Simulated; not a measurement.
Geometry optimisation, DFT PBEsol, scalar-relativistic, plane waves, PAW.

Input file:

```yaml
crystal:
  lattice:
    - [5.71902, 0.0, 0.0]
    - [-2.85951, 4.952817, 0.0]
    - [0.0, 0.0, 15.20951]
  atoms:
    - { symbol: W, position: [0.0, 0.0, 0.06574834] }
    - { symbol: C, position: [0.33333333, 0.16666665, 0.15800443] }
    - { symbol: W, position: [0.0, 0.0, 0.25026053] }
    - { symbol: C, position: [0.33333333, 0.16666665, 0.34251662] }
    - { symbol: W, position: [-2.0e-08, 0.49999996, 0.06574834] }
    - { symbol: C, position: [0.33333331, 0.66666661, 0.15800443] }
    - { symbol: W, position: [-2.0e-08, 0.49999996, 0.25026053] }
    - { symbol: C, position: [0.33333331, 0.66666661, 0.34251662] }
    - { symbol: W, position: [0.5, 0.0, 0.06574834] }
    - { symbol: C, position: [0.83333333, 0.16666665, 0.15800443] }
    - { symbol: W, position: [0.5, 0.0, 0.25026053] }
    - { symbol: C, position: [0.83333333, 0.16666665, 0.34251662] }
    - { symbol: W, position: [0.49999998, 0.49999996, 0.06574834] }
    - { symbol: C, position: [0.83333331, 0.66666661, 0.15800443] }
    - { symbol: W, position: [0.49999998, 0.49999996, 0.25026053] }
    - { symbol: C, position: [0.83333331, 0.66666661, 0.34251662] }
    - { symbol: Si, position: [0.58333332, 0.41666663, 0.4266745] }
    - { symbol: H, position: [1.16666663, 0.83333327, 0.32213464] }
    - { symbol: H, position: [0.82349962, 0.49992437, 0.49939216] }
basis:
  ecutwfc: 420.0
kpoints:
  mp_grid: { grid: [3, 3, 1] }
hamiltonian:
  xc: pbesol
  pseudopotentials: { kind: paw, paw: { folder: soft_1 } }
scf:
  occupations: { method: fermi_dirac, width: 0.1 }
  lower_state_search: "off"
relax:
  f_tol: 0.03
  max_steps: 60
  adjacent_minimum: "off"
  constraints: [{ sites: [0, 4, 8, 12] }]
```

Command:

```bash
$ dft run input.yaml --threads 2 --pin off --max-ram 5120MiB --backend cpu --events-out ev --progress --plain --runs-dir out
```

Where does it end, and by what steps?

It converged. Limits of this set-up: coarse k mesh, thin slab, slab without dipole correction, no dispersion correction for a molecule that may bind weakly, PAW files made for another functional. After 18 steps the energy has fallen by 5.963 eV; H18 moved furthest, 2.08 Å. Parted: W3–H18 (1.98 → 4.02 Å), W7–H18 (1.98 → 2.86 Å), W11–H18 (1.98 → 2.86 Å). Joined: C8–H18 (1.68 → 1.10 Å), C12–Si17 (2.79 → 1.85 Å).

| step | energy less start (eV) | largest force component (eV/Å) | accepted |
| --- | --- | --- | --- |
| 0 | 0.0000 | 3.610 | yes |
| 1 | -1.8020 | 1.537 | yes |
| 2 | -2.3756 | 1.127 | yes |
| 3 | -2.8376 | 1.504 | yes |
| 4 | -3.3238 | 1.588 | yes |
| 5 | -3.7751 | 0.858 | yes |
| 6 | -3.8161 | 2.136 | yes |
| 7 | -4.1257 | 0.887 | yes |
| 8 | -4.3357 | 0.790 | yes |
| 9 | -4.5168 | 0.755 | yes |
| 10 | -4.7491 | 0.745 | yes |
| 11 | -4.9970 | 1.199 | yes |
| 12 | -5.2321 | 1.123 | yes |
| 13 | -5.4619 | 0.985 | yes |
| 14 | -5.6818 | 0.826 | yes |
| 15 | -5.8441 | 0.630 | yes |
| 16 | -5.9365 | 0.255 | yes |
| 17 | -5.9628 | 0.048 | yes |
| 18 | -5.9631 | 0.009 | yes |

```xyz
19
Lattice="5.7190 0.0000 0.0000 -2.8595 4.9528 0.0000 0.0000 0.0000 15.2095" Properties=species:S:1:pos:R:3
W 0.000 0.000 1.000
C 1.419 0.819 2.322
W 0.000 0.000 3.872
C 1.440 0.832 5.094
W -1.430 2.476 1.000
C 0.000 3.302 2.318
W -1.420 2.482 3.821
C 0.000 3.302 5.071
W 2.860 0.000 1.000
C 4.300 0.819 2.322
W 2.859 -0.011 3.821
C 4.279 0.832 5.094
W 1.430 2.476 1.000
C 2.860 3.314 2.322
W 1.420 2.482 3.821
C 2.859 3.290 5.094
Si 2.860 1.651 5.946
H 5.719 3.302 6.166
H 2.860 1.650 7.440
```

Run time: 3 min on 2 threads of Arm Neoverse V1 (shared host), peak memory 0.81 GiB.
